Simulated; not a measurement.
# GeHO (quartet): PBE0, B3LYP, wB97M-V over a scan of the angle O2–Ge1–H3, cc-pVDZ

Aim: run GeHO (quartet) with these functionals over a scan of the angle O2–Ge1–H3, and hold them against the top wave-function level at the same points.

Program: an electronic-structure code, Gaussian basis. Level of theory: cc-pVDZ, all electrons in the functionals. These are calculated values, not measurements.

Plan: PBE0, B3LYP, wB97M-V, at 71.2°; 86.7°; 103.5°; 114.5°; 125.1°; 137.9°; 160.1°; 180.0°.

30 further runs of the same task are left out: 15 for a known fault of the program, 12 that didn't finish, 3 set aside as unsound or not needed.

**1. The geometry**

The geometry derives from a PBE0/def2-TZVP stationary point (not a proven minimum). One angle is set to the value named; bond lengths are kept. No spin-orbit coupling is included. The filled d shell of Ge may be among the frozen orbitals whatever the setting's name suggests; the logs give the count.

3 atoms, charge 0, spin multiplicity 4.

Atoms are counted from 1 here; the program's logs count them from 0.

Bond lengths: Ge1–O2 1.855 Å, Ge1–H3 1.563 Å. Angles: O2–Ge1–H3 114.5°.

No dispersion term is added; wB97M-V holds VV10 nonlocal correlation. B3LYP takes the VWN-RPA correlation.

The geometry shown and the zero of energy belong to the point 114.5°. The yardstick, UCCSDT(Q), and other wave-function levels (R restricted, U unrestricted, valence and pair active spaces) come from earlier runs.

**2. PBE0, 71.2°**

in.yaml

```yaml
crystal:
  periodic: [false, false, false]
  atoms:
    - {symbol: Ge, position_ang: [0.000000, -0.159940, 0.296799]}
    - {symbol: O, position_ang: [0.000000, 0.638460, -1.377687]}
    - {symbol: H, position_ang: [0.000000, 1.392042, 0.478894]}
basis:
  gaussian: {orbitals: cc-pVDZ}
magnetization: {spin_polarized: true, initial_magnetization: 3}
hamiltonian: {xc: {name: PBE0}}
output: {orbitals: {seedname: orbitals}}
```

On the command line:

```
dft run in.yaml --threads 1 --pin off --events-out ev --progress --plain --max-ram 2393MiB
```

What it wrote:

```text
Functional definition: PBE0
  name "PBE0"
  cite "Adamo & Barone, J. Chem. Phys. 110, 6158 (1999) doi:10.1063/1.478522"
  cite "Perdew, Burke & Ernzerhof, Phys. Rev. Lett. 77, 3865 (1996) doi:10.1103/PhysRevLett.77.3865"
  parent pbe
  parameter a = 0.25
  parameter kappa = 0.804
  parameter beta = 0.06672455060314922
  exchange = (1 - a)*pbe_x(kappa = kappa, mu = beta*pi^2/3) + a*exact_x
  correlation = pbe_c(beta = beta)
500 factors; integrals over basis functions are off by at most 1.1e-3 eV
mean field evaluation 1: about -58563.7348 eV, gradient 2.2e1 eV
mean field evaluation 2: about -58548.7624 eV, gradient 5.8e1 eV
mean field evaluation 4: about -58565.9729 eV, gradient 9.2e-1 eV
mean field evaluation 8: about -58566.0072 eV, gradient 2.5e-1 eV
mean field evaluation 16: about -58566.0123 eV, gradient 1.1e-2 eV
mean field evaluation 32: about -58566.1025 eV, gradient 1.8e-1 eV
mean field -58566.11540000 eV, -2152.2650434112 hartree, gradient 7.0e-6 eV, S^2 3.760309; 3 other end points of the search recorded, 0 dependent functions left out
reference -58566.11541998 eV, -2152.2650441454 hartree; 22, 19 occupied and 24, 27 virtual orbitals, 500 factors
Total energy: -58566.11541998 eV, -2152.2650441454 hartree
```

It took 5.5 s on 1 thread of Arm Neoverse V1, shared host.

From the report: ⟨S²⟩ of the determinant 3.760 (pure quartet: 3.75).

**3. PBE0, 86.7°**

in.yaml

```yaml
crystal:
  periodic: [false, false, false]
  atoms:
    - {symbol: Ge, position_ang: [0.000000, -0.117904, 0.310950]}
    - {symbol: O, position_ang: [0.000000, 0.447398, -1.455906]}
    - {symbol: H, position_ang: [0.000000, 1.395347, 0.700668]}
basis:
  gaussian: {orbitals: cc-pVDZ}
magnetization: {spin_polarized: true, initial_magnetization: 3}
hamiltonian: {xc: {name: PBE0}}
output: {forces: true, orbitals: {seedname: orbitals}}
```

Same command.

What it wrote, shortened:

```text
Functional definition: PBE0
  name "PBE0"
  cite "Adamo & Barone, J. Chem. Phys. 110, 6158 (1999) doi:10.1063/1.478522"
  cite "Perdew, Burke & Ernzerhof, Phys. Rev. Lett. 77, 3865 (1996) doi:10.1103/PhysRevLett.77.3865"
  parent pbe
[...]
500 factors; integrals over basis functions are off by at most 1.1e-3 eV
[...]
mean field -58566.46018539 eV, -2152.2777140406 hartree, gradient 3.7e-6 eV, S^2 3.759145; 3 other end points of the search recorded, 0 dependent functions left out
[...]
reference -58566.46020576 eV, -2152.2777147893 hartree; 22, 19 occupied and 24, 27 virtual orbitals, 500 factors
Total energy: -58566.46020576 eV, -2152.2777147893 hartree
Atom 0 at     0.000000    -0.117904     0.310950 Å, force     0.000000     0.098593     0.386452 eV/Å
Atom 1 at     0.000000     0.447398    -1.455906 Å, force    -0.000000    -0.275608    -1.203381 eV/Å
Atom 2 at     0.000000     1.395347     0.700668 Å, force     0.000000     0.177015     0.816929 eV/Å
Dipole moment:     0.000000    -0.066677     0.258002 e Å
```

Wall time 6 s (1 thread of Arm Neoverse V1, shared host).

From the report: ⟨S²⟩ of the determinant 3.759 (pure quartet: 3.75).

The fields below are evaluated on a grid from the run's orbitals.

Frontier orbitals at PBE0/cc-pVDZ (alpha spin), with the share of their density that lies nearest to each atom:

| orbital | energy (eV) | lies on |
| --- | --- | --- |
| HOMO | -5.28 | Ge1 78 %; H3 12 %; O2 10 % |
| LUMO | -0.38 | Ge1 62 %; O2 22 %; H3 16 % |

ELF in a plane through or near 3 of the atoms.

Values, 10 rows by 14 columns:
```
0.00 0.00 0.00 0.00 0.00 0.00 0.02 0.03 0.02 0.01 0.00 0.00 0.00 0.00
0.00 0.00 0.00 0.00 0.02 0.14 0.36 0.46 0.40 0.17 0.03 0.00 0.00 0.00
0.00 0.00 0.00 0.00 0.07 0.39 0.56 0.53 0.55 0.48 0.12 0.01 0.00 0.00
0.00 0.00 0.01 0.08 0.22 0.33 0.22 0.62 0.35 0.34 0.21 0.02 0.00 0.00
0.00 0.00 0.18 0.60 0.73 0.56 0.20 0.59 0.45 0.42 0.39 0.05 0.00 0.00
0.00 0.01 0.43 0.88 0.53 0.70 0.46 0.21 0.71 0.99 0.96 0.44 0.01 0.00
0.00 0.00 0.25 0.72 0.87 0.88 0.49 0.13 0.98 1.00 0.99 0.64 0.01 0.00
0.00 0.00 0.01 0.17 0.39 0.42 0.07 0.01 0.75 0.96 0.76 0.12 0.00 0.00
0.00 0.00 0.00 0.00 0.00 0.00 0.00 0.00 0.02 0.05 0.01 0.00 0.00 0.00
0.00 0.00 0.00 0.00 0.00 0.00 0.00 0.00 0.00 0.00 0.00 0.00 0.00 0.00
```
The map spans 7.8 Å across and 6.8 Å up, centred on the molecule. Atoms in the plane (x, y in Å): Ge1 (0.2, 0.8), O2 (-1.3, -0.3), H3 (1.1, -0.5).

On the surface of density 0.002 e/bohr³ the electrostatic potential runs from -1.02 V near O2 to 1.57 V near Ge1.

The spin density lies nearest to O2 44 %; Ge1 43 %; H3 13 %.

**4. PBE0, 103.5°**

in.yaml

```yaml
crystal:
  periodic: [false, false, false]
  atoms:
    - {symbol: Ge, position_ang: [0.000000, -0.069934, 0.319867]}
    - {symbol: O, position_ang: [0.000000, 0.231195, -1.510615]}
    - {symbol: H, position_ang: [0.000000, 1.370151, 0.926464]}
basis:
  gaussian: {orbitals: cc-pVDZ}
magnetization: {spin_polarized: true, initial_magnetization: 3}
hamiltonian: {xc: {name: PBE0}}
output: {orbitals: {seedname: orbitals}}
```

Launched as before.

What it wrote, shortened:

```text
Functional definition: PBE0
  name "PBE0"
  cite "Adamo & Barone, J. Chem. Phys. 110, 6158 (1999) doi:10.1063/1.478522"
  cite "Perdew, Burke & Ernzerhof, Phys. Rev. Lett. 77, 3865 (1996) doi:10.1103/PhysRevLett.77.3865"
  parent pbe
[...]
500 factors; integrals over basis functions are off by at most 1.2e-3 eV
[...]
mean field -58566.71431173 eV, -2152.2870530112 hartree, gradient 2.1e-6 eV, S^2 3.757410; 2 other end points of the search recorded, 0 dependent functions left out
reference -58566.71433259 eV, -2152.2870537778 hartree; 22, 19 occupied and 24, 27 virtual orbitals, 500 factors
Total energy: -58566.71433259 eV, -2152.2870537778 hartree
```

Wall time 4.8 s (1 thread of Arm Neoverse V1, shared host).

From the report: ⟨S²⟩ of the determinant 3.757 (pure quartet: 3.75).

Orbitals, density, ELF and potential are computed afterwards from the orbital file.

Frontier orbitals at PBE0/cc-pVDZ (alpha spin), with the share of their density that lies nearest to each atom:

| orbital | energy (eV) | lies on |
| --- | --- | --- |
| HOMO | -5.37 | Ge1 77 %; H3 13 %; O2 10 % |
| LUMO | -0.11 | Ge1 55 %; O2 28 %; H3 17 % |

ELF in a plane through or near 3 of the atoms.

Ten even steps from '0' (0.00) to '9' (1.00):
```
0000000000000000000000000000
0000000000000111000000000000
0000000000123444210000000000
0000000000235666431000000000
0000000001245666542000000000
0000000001243222332100000000
0000000112332232233100000000
0000024555422536224320000000
0000256787631655146753100000
0000368888852353279987300000
0001368851585224899999720000
0000368974886227999999730000
0000247888986227999999720000
0000024677764104999998400000
0000002345542002699974100000
0000000011100000133310000000
0000000000000000000000000000
0000000000000000000000000000
0000000000000000000000000000
0000000000000000000000000000
```
The map spans 8.0 Å across and 6.6 Å up, centred on the molecule. Atoms in the plane (x, y in Å): Ge1 (0.2, 0.7), O2 (-1.4, -0.3), H3 (1.3, -0.4).

log10 of the density (e/Å³) in the same plane.

Ten even steps from '0' (-4.0) to '9' (2.1):
```
0000000001112222211100000000
0000000011222222222110000000
0000000122233333332211000000
0000001122334444433221100000
0000011223344555443322100000
0000112334455666554332110000
0000123344556677654432210000
0001234555567898755443211000
0012345566666898765543221000
0012345677766787665544321000
0013456788776566666554321100
0013456678766555666554321100
0012345677665545565544321000
0001334555554444444443221000
0001233444444333333332210000
0000012233332222222221100000
0000001111211111121111000000
0000000000000001111100000000
0000000000000000000000000000
0000000000000000000000000000
```
The map spans 8.0 Å across and 6.6 Å up, centred on the molecule. Atoms in the plane (x, y in Å): Ge1 (0.2, 0.7), O2 (-1.4, -0.3), H3 (1.3, -0.4).

On the surface of density 0.002 e/bohr³ the electrostatic potential runs from -1.04 V near O2 to 1.63 V near Ge1.

The spin density lies nearest to Ge1 45 %; O2 43 %; H3 12 %.

**5. PBE0, 114.5°**

in.yaml

```yaml
crystal:
  periodic: [false, false, false]
  atoms:
    - {symbol: Ge, position_ang: [0.000000, -0.037540, 0.321995]}
    - {symbol: O, position_ang: [0.000000, 0.086176, -1.528961]}
    - {symbol: H, position_ang: [0.000000, 1.337542, 1.064259]}
basis:
  gaussian: {orbitals: cc-pVDZ}
magnetization: {spin_polarized: true, initial_magnetization: 3}
hamiltonian: {xc: {name: PBE0}}
output: {orbitals: {seedname: orbitals}}
```

Launched as before.

What it wrote, shortened:

```text
Functional definition: PBE0
  name "PBE0"
  cite "Adamo & Barone, J. Chem. Phys. 110, 6158 (1999) doi:10.1063/1.478522"
  cite "Perdew, Burke & Ernzerhof, Phys. Rev. Lett. 77, 3865 (1996) doi:10.1103/PhysRevLett.77.3865"
  parent pbe
[...]
500 factors; integrals over basis functions are off by at most 1.2e-3 eV
[...]
mean field -58566.76470140 eV, -2152.2889047976 hartree, gradient 4.5e-6 eV, S^2 3.756600; 2 other end points of the search recorded, 0 dependent functions left out
reference -58566.76472276 eV, -2152.2889055824 hartree; 22, 19 occupied and 24, 27 virtual orbitals, 500 factors
Total energy: -58566.76472276 eV, -2152.2889055824 hartree
```

Wall time 5.5 s (1 thread of Arm Neoverse V1, shared host).

From the report: ⟨S²⟩ of the determinant 3.757 (pure quartet: 3.75).

**6. PBE0, 125.1°**

in.yaml

```yaml
crystal:
  periodic: [false, false, false]
  atoms:
    - {symbol: Ge, position_ang: [0.000000, -0.006202, 0.321237]}
    - {symbol: O, position_ang: [0.000000, -0.053405, -1.533248]}
    - {symbol: H, position_ang: [0.000000, 1.294710, 1.186935]}
basis:
  gaussian: {orbitals: cc-pVDZ}
magnetization: {spin_polarized: true, initial_magnetization: 3}
hamiltonian: {xc: {name: PBE0}}
output: {orbitals: {seedname: orbitals}}
```

Launched as before.

What it wrote, shortened:

```text
Functional definition: PBE0
  name "PBE0"
  cite "Adamo & Barone, J. Chem. Phys. 110, 6158 (1999) doi:10.1063/1.478522"
  cite "Perdew, Burke & Ernzerhof, Phys. Rev. Lett. 77, 3865 (1996) doi:10.1103/PhysRevLett.77.3865"
  parent pbe
[...]
500 factors; integrals over basis functions are off by at most 1.2e-3 eV
[...]
mean field -58566.72283451 eV, -2152.2873662176 hartree, gradient 4.2e-6 eV, S^2 3.756148; 2 other end points of the search recorded, 0 dependent functions left out
reference -58566.72285522 eV, -2152.2873669788 hartree; 22, 19 occupied and 24, 27 virtual orbitals, 500 factors
Total energy: -58566.72285522 eV, -2152.2873669788 hartree
```

Wall time 5 s (1 thread of Arm Neoverse V1, shared host).

From the report: ⟨S²⟩ of the determinant 3.756 (pure quartet: 3.75).

From 114.5°: +1.0 kcal/mol.

**7. PBE0, 137.9°**

in.yaml

```yaml
crystal:
  periodic: [false, false, false]
  atoms:
    - {symbol: Ge, position_ang: [0.000000, 0.031814, 0.316666]}
    - {symbol: O, position_ang: [0.000000, -0.221812, -1.521000]}
    - {symbol: H, position_ang: [0.000000, 1.228121, 1.321980]}
basis:
  gaussian: {orbitals: cc-pVDZ}
magnetization: {spin_polarized: true, initial_magnetization: 3}
hamiltonian: {xc: {name: PBE0}}
output: {forces: true, orbitals: {seedname: orbitals}}
```

The command is unchanged.

What it wrote, shortened:

```text
Functional definition: PBE0
  name "PBE0"
  cite "Adamo & Barone, J. Chem. Phys. 110, 6158 (1999) doi:10.1063/1.478522"
  cite "Perdew, Burke & Ernzerhof, Phys. Rev. Lett. 77, 3865 (1996) doi:10.1103/PhysRevLett.77.3865"
  parent pbe
[...]
500 factors; integrals over basis functions are off by at most 1.2e-3 eV
[...]
mean field -58566.56123935 eV, -2152.2814277049 hartree, gradient 2.4e-7 eV, S^2 3.755966; 2 other end points of the search recorded, 0 dependent functions left out
[...]
reference -58566.56126064 eV, -2152.2814284876 hartree; 22, 19 occupied and 24, 27 virtual orbitals, 500 factors
Total energy: -58566.56126064 eV, -2152.2814284876 hartree
Atom 0 at     0.000000     0.031814     0.316666 Å, force     0.000000    -0.998505     0.956403 eV/Å
Atom 1 at     0.000000    -0.221812    -1.521000 Å, force    -0.000000     0.450956    -0.597202 eV/Å
Atom 2 at     0.000000     1.228121     1.321980 Å, force    -0.000000     0.547549    -0.359201 eV/Å
Dipole moment:     0.000000     0.126738     0.255532 e Å
```

Run time: 6.5 s. Hardware: 1 thread of Arm Neoverse V1, shared host.

From the report: ⟨S²⟩ of the determinant 3.756 (pure quartet: 3.75).

From 114.5°: +4.7 kcal/mol.

**8. PBE0, 160.1°**

in.yaml

```yaml
crystal:
  periodic: [false, false, false]
  atoms:
    - {symbol: Ge, position_ang: [0.000000, -0.125903, 0.179212]}
    - {symbol: O, position_ang: [0.000000, -0.728576, -1.575248]}
    - {symbol: H, position_ang: [0.000000, 0.854479, 1.396035]}
basis:
  gaussian: {orbitals: cc-pVDZ}
magnetization: {spin_polarized: true, initial_magnetization: 3}
hamiltonian: {xc: {name: PBE0}}
output: {orbitals: {seedname: orbitals}}
```

The command is unchanged.

What it wrote, shortened:

```text
Functional definition: PBE0
  name "PBE0"
  cite "Adamo & Barone, J. Chem. Phys. 110, 6158 (1999) doi:10.1063/1.478522"
  cite "Perdew, Burke & Ernzerhof, Phys. Rev. Lett. 77, 3865 (1996) doi:10.1103/PhysRevLett.77.3865"
  parent pbe
[...]
500 factors; integrals over basis functions are off by at most 1.2e-3 eV
[...]
mean field -58566.03261464 eV, -2152.2620011052 hartree, gradient 5.9e-6 eV, S^2 3.756909; 5 other end points of the search recorded, 0 dependent functions left out
reference -58566.03263599 eV, -2152.2620018898 hartree; 22, 19 occupied and 24, 27 virtual orbitals, 500 factors
Total energy: -58566.03263599 eV, -2152.2620018898 hartree
```

Run time: 6 s. Hardware: 1 thread of Arm Neoverse V1, shared host.

From the report: ⟨S²⟩ of the determinant 3.757 (pure quartet: 3.75).

From 114.5°: +16.9 kcal/mol.

**9. PBE0, 180.0°**

in.yaml

```yaml
crystal:
  periodic: [false, false, false]
  atoms:
    - {symbol: Ge, position_ang: [0.000000, 0.000000, 0.097486]}
    - {symbol: O, position_ang: [0.000000, 0.000000, -1.757600]}
    - {symbol: H, position_ang: [0.000000, 0.000000, 1.660114]}
basis:
  gaussian: {orbitals: cc-pVDZ}
magnetization: {spin_polarized: true, initial_magnetization: 3}
hamiltonian: {xc: {name: PBE0}}
output: {forces: true, orbitals: {seedname: orbitals}}
```

Launched as before.

What it wrote, shortened:

```text
Functional definition: PBE0
  name "PBE0"
  cite "Adamo & Barone, J. Chem. Phys. 110, 6158 (1999) doi:10.1063/1.478522"
  cite "Perdew, Burke & Ernzerhof, Phys. Rev. Lett. 77, 3865 (1996) doi:10.1103/PhysRevLett.77.3865"
  parent pbe
[...]
500 factors; integrals over basis functions are off by at most 1.2e-3 eV
[...]
mean field -58565.58111144 eV, -2152.2454086689 hartree, gradient 7.2e-6 eV, S^2 3.759152; 2 other end points of the search recorded, 0 dependent functions left out
[...]
reference -58565.58113329 eV, -2152.2454094716 hartree; 22, 19 occupied and 24, 27 virtual orbitals, 500 factors
Total energy: -58565.58113329 eV, -2152.2454094716 hartree
Atom 0 at     0.000000     0.000000     0.097486 Å, force     0.000000     0.000000     0.115649 eV/Å
Atom 1 at     0.000000     0.000000    -1.757600 Å, force    -0.000000    -0.000000    -1.809786 eV/Å
Atom 2 at     0.000000     0.000000     1.660114 Å, force     0.000000     0.000000     1.694136 eV/Å
Dipole moment:    -0.000000     0.000000     0.230804 e Å
```

Run time: 2.6 s. Hardware: 1 thread of Arm Neoverse V1, shared host.

From the report: ⟨S²⟩ of the determinant 3.759 (pure quartet: 3.75).

From 114.5°: +27.3 kcal/mol.

**10. B3LYP, 71.2°**

in.yaml

```yaml
crystal:
  periodic: [false, false, false]
  atoms:
    - {symbol: Ge, position_ang: [0.000000, -0.159940, 0.296799]}
    - {symbol: O, position_ang: [0.000000, 0.638460, -1.377687]}
    - {symbol: H, position_ang: [0.000000, 1.392042, 0.478894]}
basis:
  gaussian: {orbitals: cc-pVDZ}
magnetization: {spin_polarized: true, initial_magnetization: 3}
hamiltonian: {xc: {name: B3LYP}}
```

Launched as before.

What it wrote, shortened:

```text
Functional definition: B3LYP
  name "B3LYP"
  cite "Stephens, Devlin, Chabalowski & Frisch, J. Phys. Chem. 98, 11623 (1994) doi:10.1021/j100096a001"
  cite "Becke, Phys. Rev. A 38, 3098 (1988) doi:10.1103/PhysRevA.38.3098"
  cite "Lee, Yang & Parr, Phys. Rev. B 37, 785 (1988) doi:10.1103/PhysRevB.37.785"
  cite "Vosko, Wilk & Nusair, Can. J. Phys. 58, 1200 (1980) doi:10.1139/p80-159"
[...]
500 factors; integrals over basis functions are off by at most 1.1e-3 eV
[...]
mean field -58576.68901065 eV, -2152.6536164355 hartree, gradient 3.4e-6 eV, S^2 3.759378; 3 other end points of the search recorded, 0 dependent functions left out
reference -58576.68918123 eV, -2152.6536227042 hartree; 22, 19 occupied and 24, 27 virtual orbitals, 500 factors
Total energy: -58576.68918123 eV, -2152.6536227042 hartree
```

Wall time 5.5 s (1 thread of Arm Neoverse V1, shared host).

From the report: ⟨S²⟩ of the determinant 3.759 (pure quartet: 3.75).

**11. B3LYP, 86.7°**

in.yaml

```yaml
crystal:
  periodic: [false, false, false]
  atoms:
    - {symbol: Ge, position_ang: [0.000000, -0.117904, 0.310950]}
    - {symbol: O, position_ang: [0.000000, 0.447398, -1.455906]}
    - {symbol: H, position_ang: [0.000000, 1.395347, 0.700668]}
basis:
  gaussian: {orbitals: cc-pVDZ}
magnetization: {spin_polarized: true, initial_magnetization: 3}
hamiltonian: {xc: {name: B3LYP}}
```

Same command.

What it wrote, shortened:

```text
Functional definition: B3LYP
  name "B3LYP"
  cite "Stephens, Devlin, Chabalowski & Frisch, J. Phys. Chem. 98, 11623 (1994) doi:10.1021/j100096a001"
  cite "Becke, Phys. Rev. A 38, 3098 (1988) doi:10.1103/PhysRevA.38.3098"
  cite "Lee, Yang & Parr, Phys. Rev. B 37, 785 (1988) doi:10.1103/PhysRevB.37.785"
  cite "Vosko, Wilk & Nusair, Can. J. Phys. 58, 1200 (1980) doi:10.1139/p80-159"
[...]
500 factors; integrals over basis functions are off by at most 1.1e-3 eV
[...]
mean field -58577.00570746 eV, -2152.6652548286 hartree, gradient 4.5e-6 eV, S^2 3.758745; 3 other end points of the search recorded, 0 dependent functions left out
reference -58577.00587990 eV, -2152.6652611658 hartree; 22, 19 occupied and 24, 27 virtual orbitals, 500 factors
Total energy: -58577.00587990 eV, -2152.6652611658 hartree
```

It took 5.5 s on 1 thread of Arm Neoverse V1, shared host.

From the report: ⟨S²⟩ of the determinant 3.759 (pure quartet: 3.75).

**12. B3LYP, 103.5°**

in.yaml

```yaml
crystal:
  periodic: [false, false, false]
  atoms:
    - {symbol: Ge, position_ang: [0.000000, -0.069934, 0.319867]}
    - {symbol: O, position_ang: [0.000000, 0.231195, -1.510615]}
    - {symbol: H, position_ang: [0.000000, 1.370151, 0.926464]}
basis:
  gaussian: {orbitals: cc-pVDZ}
magnetization: {spin_polarized: true, initial_magnetization: 3}
hamiltonian: {xc: {name: B3LYP}}
```

Same command.

What it wrote, shortened:

```text
Functional definition: B3LYP
  name "B3LYP"
  cite "Stephens, Devlin, Chabalowski & Frisch, J. Phys. Chem. 98, 11623 (1994) doi:10.1021/j100096a001"
  cite "Becke, Phys. Rev. A 38, 3098 (1988) doi:10.1103/PhysRevA.38.3098"
  cite "Lee, Yang & Parr, Phys. Rev. B 37, 785 (1988) doi:10.1103/PhysRevB.37.785"
  cite "Vosko, Wilk & Nusair, Can. J. Phys. 58, 1200 (1980) doi:10.1139/p80-159"
[...]
500 factors; integrals over basis functions are off by at most 1.2e-3 eV
[...]
mean field -58577.23257632 eV, -2152.6735921056 hartree, gradient 2.7e-6 eV, S^2 3.757341; 2 other end points of the search recorded, 0 dependent functions left out
reference -58577.23275221 eV, -2152.6735985692 hartree; 22, 19 occupied and 24, 27 virtual orbitals, 500 factors
Total energy: -58577.23275221 eV, -2152.6735985692 hartree
```

Wall time 5.5 s (1 thread of Arm Neoverse V1, shared host).

From the report: ⟨S²⟩ of the determinant 3.757 (pure quartet: 3.75).

**13. B3LYP, 114.5°**

in.yaml

```yaml
crystal:
  periodic: [false, false, false]
  atoms:
    - {symbol: Ge, position_ang: [0.000000, -0.037540, 0.321995]}
    - {symbol: O, position_ang: [0.000000, 0.086176, -1.528961]}
    - {symbol: H, position_ang: [0.000000, 1.337542, 1.064259]}
basis:
  gaussian: {orbitals: cc-pVDZ}
magnetization: {spin_polarized: true, initial_magnetization: 3}
hamiltonian: {xc: {name: B3LYP}}
```

Same command.

What it wrote, shortened:

```text
Functional definition: B3LYP
  name "B3LYP"
  cite "Stephens, Devlin, Chabalowski & Frisch, J. Phys. Chem. 98, 11623 (1994) doi:10.1021/j100096a001"
  cite "Becke, Phys. Rev. A 38, 3098 (1988) doi:10.1103/PhysRevA.38.3098"
  cite "Lee, Yang & Parr, Phys. Rev. B 37, 785 (1988) doi:10.1103/PhysRevB.37.785"
  cite "Vosko, Wilk & Nusair, Can. J. Phys. 58, 1200 (1980) doi:10.1139/p80-159"
[...]
500 factors; integrals over basis functions are off by at most 1.2e-3 eV
[...]
mean field -58577.27302994 eV, -2152.6750787485 hartree, gradient 2.4e-6 eV, S^2 3.756566; 2 other end points of the search recorded, 0 dependent functions left out
reference -58577.27320970 eV, -2152.6750853547 hartree; 22, 19 occupied and 24, 27 virtual orbitals, 500 factors
Total energy: -58577.27320970 eV, -2152.6750853547 hartree
```

Run time: 6 s. Hardware: 1 thread of Arm Neoverse V1, shared host.

From the report: ⟨S²⟩ of the determinant 3.757 (pure quartet: 3.75).

[end of part 1 of 2]
